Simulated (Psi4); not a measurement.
**CH2Br2 (dibromomethane) at SVWN5/def2-SVPD**

Aim: the vertical electron affinity of CH2Br2 (dibromomethane) at SVWN5/def2-SVPD, from 2 runs. 

Program for the calculation: Psi4 1.11.

3 further runs of the same task are left out: 2 that didn't finish, 1 set aside as unsound or not needed. Runs told in other sessions of the task aren't counted.

**What was measured.**

NIST CCCBDB quotes, for the gas: dipole moment 1.43 D.

The results are compared with them further down.

## Step 1: Starting point

CH2Br2 has 5 atoms, charge 0, and is taken as a singlet. SMILES: `BrCBr`. The shape is that of a PBE0-D4/def2-TZVP optimisation.

Bond lengths: Br1–C2 1.922 Å, C2–Br3 1.922 Å, C2–H4 1.084 Å, C2–H5 1.084 Å. Angles: Br1–C2–Br3 113.8°, Br1–C2–H4 107.8°, Br1–C2–H5 107.8°, Br3–C2–H4 107.8°, Br3–C2–H5 107.8°, H4–C2–H5 112.1°.

## Step 2: Energy and gradient at SVWN5/def2-SVPD

The input, input.inp:

```
memory 2200 MB

molecule molecule1 {
  0 1
  Br    -1.10051980    -1.65037341     2.83519390
  C     -0.19851573     0.23445832    -0.13600359
  Br     3.04907310    -0.65033035    -1.50106615
  H     -0.14329793     2.21725346     0.37424136
  H     -1.60673964    -0.15098912    -1.57238442
  units bohr
  symmetry c1
  no_reorient
  no_com
}

set globals {
  basis def2-SVPD
  reference rks
  puream true
  e_convergence 1e-09
  d_convergence 1e-08
  scf_type pk
  dft_radial_points 99
  dft_spherical_points 590
}

energy_value, wavefunction = gradient("scf", dft_functional={"name": "SVWN5", "x_functionals": {"LDA_X": {}}, "c_functionals": {"LDA_C_VWN": {}}}, return_wfn=True)
```

Launch:

```sh
$ psi4 input.inp input.out -n 1
```

input.out:

```text
[...]
  Running in c1 symmetry.
[...]
  Nuclear repulsion =  353.005280983519356
[...]
  Multiplicity = 1
[...]
  Nalpha       = 39
  Nbeta        = 39
[...]
    Number of basis functions: 118
[...]
   @RKS iter   1: -5178.80828437393666   -2.16640e+00   1.72768e-02 DIIS/ADIIS
[...]
   @RKS iter  11: -5179.50430581170440   -1.36424e-11   5.68244e-09 DIIS
[...]
    Orbital Energies [Eh]
    ---------------------
    Doubly Occupied:
       1A   -480.146331     2A   -480.146310     3A    -61.714908
       4A    -61.714886     5A    -55.707689     6A    -55.707673
       7A    -55.703218     8A    -55.703209     9A    -55.703014
      10A    -55.703005    11A     -9.898664    12A     -8.393947
      13A     -8.393920    14A     -6.296614    15A     -6.296605
      16A     -6.282615    17A     -6.282607    18A     -6.281951
      19A     -6.281943    20A     -2.519679    21A     -2.519659
      22A     -2.516165    23A     -2.516144    24A     -2.515667
      25A     -2.515658    26A     -2.505284    27A     -2.505280
      28A     -2.505275    29A     -2.505271    30A     -0.793260
      31A     -0.727373    32A     -0.600144    33A     -0.445052
      34A     -0.410049    35A     -0.397553    36A     -0.281719
[...]
  @RKS Final Energy: -5179.50430581170440
   => Energetics <=
    Nuclear Repulsion Energy =            353.0052809835193557
    One-Electron Energy =               -7918.7091959253893947
    Two-Electron Energy =                2567.4422184955010380
    DFT Exchange-Correlation Energy =    -181.2426093653361647
    Empirical Dispersion Energy =           0.0000000000000000
    VV10 Nonlocal Energy =                  0.0000000000000000
    Total Energy =                      -5179.5043058117043984
[...]
 Multipole Moments:
 ------------------------------------------------------------------------------------
     Multipole            Electronic (a.u.)      Nuclear  (a.u.)        Total (a.u.)
 ------------------------------------------------------------------------------------
 L = 1.  Multiply by 2.5417464519 to convert [e a0] to [Debye]
 Dipole X            :        -65.5863927           65.2582335           -0.3281591
 Dipole Y            :         77.4391903          -77.0516173            0.3875729
 Dipole Z            :        -44.9051190           44.6803067           -0.2248124
 Magnitude           :                                                    0.5553754
[...]
  -Total Gradient:
     Atom            X                  Y                   Z
    ------   -----------------  -----------------  -----------------
       1       -0.000440703400    -0.000853078122     0.001369547967
       2       -0.010041471015     0.011870718612    -0.006896301382
       3        0.001477012544    -0.000384361274    -0.000642711252
       4       -0.000419592344    -0.013295129181    -0.003465385185
       5        0.009434747623     0.002650042220     0.009641702753
[...]
```

Run time: 14 s. Hardware: 1 thread of Intel Xeon 6975P-C (Granite Rapids), shared host; peak memory 0.69 GiB.

## Step 3: The doublet anion

The input, calc.in:

```
memory 2200 MB

molecule system {
  -1 2
  Br    -0.582370    -0.873340     1.500320
  C     -0.105050     0.124070    -0.071970
  Br     1.613500    -0.344140    -0.794330
  H     -0.075830     1.173320     0.198040
  H     -0.850250    -0.079900    -0.832070
  symmetry c1
}

set {
  basis                def2-SVPD
  reference            uks
  puream               true
  e_convergence        1e-09
  d_convergence        1e-08
  scf_type             pk
  dft_radial_points    99
  dft_spherical_points 590
  maxiter              100
}

result, w = gradient("scf", dft_functional={"name": "SVWN5", "x_functionals": {"LDA_X": {}}, "c_functionals": {"LDA_C_VWN": {}}}, return_wfn=True)
print_variables()
```

Launch:

```sh
$ psi4 -i calc.in -o calc.out -n 1
```

calc.out, cut to the lines that bear on the results:

```text
[...]
  Running in c1 symmetry.
[...]
  Nuclear repulsion =  353.005280586444883
[...]
  Multiplicity = 2
[...]
  Nalpha       = 40
  Nbeta        = 39
[...]
    Number of basis functions: 118
[...]
   @UKS iter   1: -5178.52809343574427   -1.88621e+00   1.82856e-02 ADIIS/DIIS
[...]
   @UKS iter  14: -5179.49488949292390   -5.45697e-12   2.87588e-09 DIIS
[...]
   @S^2 Observed:                7.506502533E-01
[...]
  @UKS Final Energy: -5179.49488949292390
   => Energetics <=
    Nuclear Repulsion Energy =            353.0052805864448828
    One-Electron Energy =               -7933.7423278007327099
    Two-Electron Energy =                2582.6987180146907122
    DFT Exchange-Correlation Energy =    -181.4565602933274988
    Empirical Dispersion Energy =           0.0000000000000000
    VV10 Nonlocal Energy =                  0.0000000000000000
    Total Energy =                      -5179.4948894929239032
  UHF NO Occupations:
  HONO-2 :   38  A 1.9999458
  HONO-1 :   39  A 1.9998168
[...]
 Multipole Moments:
 ------------------------------------------------------------------------------------
     Multipole            Electronic (a.u.)      Nuclear  (a.u.)        Total (a.u.)
 ------------------------------------------------------------------------------------
 L = 1.  Multiply by 2.5417464519 to convert [e a0] to [Debye]
 Dipole X            :          2.4037333           -2.6558432           -0.2521099
 Dipole Y            :         -2.8378782            3.1358289            0.2979508
 Dipole Z            :          1.6454507           -1.8184034           -0.1729526
 Magnitude           :                                                    0.4269036
[...]
  -Total Gradient:
     Atom            X                  Y                   Z
    ------   -----------------  -----------------  -----------------
       1        0.016550624278     0.020489540743    -0.037369743791
       2        0.008741360441    -0.010316071631     0.005975521485
       3       -0.039765714227     0.006917973011     0.021478994888
       4        0.000817863146    -0.018946482889    -0.003583550897
       5        0.013665898349     0.001843187138     0.013505657342
[...]
```

Wall time 20 s (1 thread of Intel Xeon 6975P-C (Granite Rapids), shared host); peak memory 0.7 GiB.

## Step 4: What came out

Level: SVWN5/def2-SVPD.

```
                                         quantity           value
                     singlet CH2Br2: total energy  -5179.50431 Eh
                    singlet CH2Br2: dipole moment          1.41 D
                      singlet CH2Br2: HOMO energy        -7.10 eV
                      singlet CH2Br2: LUMO energy        -2.25 eV
                    singlet CH2Br2: HOMO–LUMO gap         4.85 eV
         singlet CH2Br2: largest force on an atom      0.875 eV/Å
                      doublet anion: total energy  -5179.49489 Eh
doublet anion: HOMO energy (highest over α and β)         2.40 eV
 doublet anion: LUMO energy (lowest over α and β)         2.83 eV
                              doublet anion: ⟨S²⟩           0.751
          doublet anion: largest force on an atom      2.351 eV/Å
vertical electron affinity (to the doublet anion)       -0.256 eV
```

The anion lies 0.26 eV (5.9 kcal/mol) above the neutral: the electron isn't bound at this level, and such a value depends on the basis. The largest force (singlet CH2Br2) is 0.87 eV/Å: the shape isn't a stationary point for this species at this level. With no_com the log's rotational constants are taken about the origin, not the centre of mass, so they aren't the molecule's. At SVWN5/def2-SVPD: Experiment gives 1.43 D for the dipole moment (NIST CCCBDB), so the computed value is 0.02 D (1.3 %) too low. The HOMO (doublet anion) lies at positive energy, 2.40 eV, from the functional's self-interaction, a short basis or an electron that isn't bound; only total energies against the neutral tell.
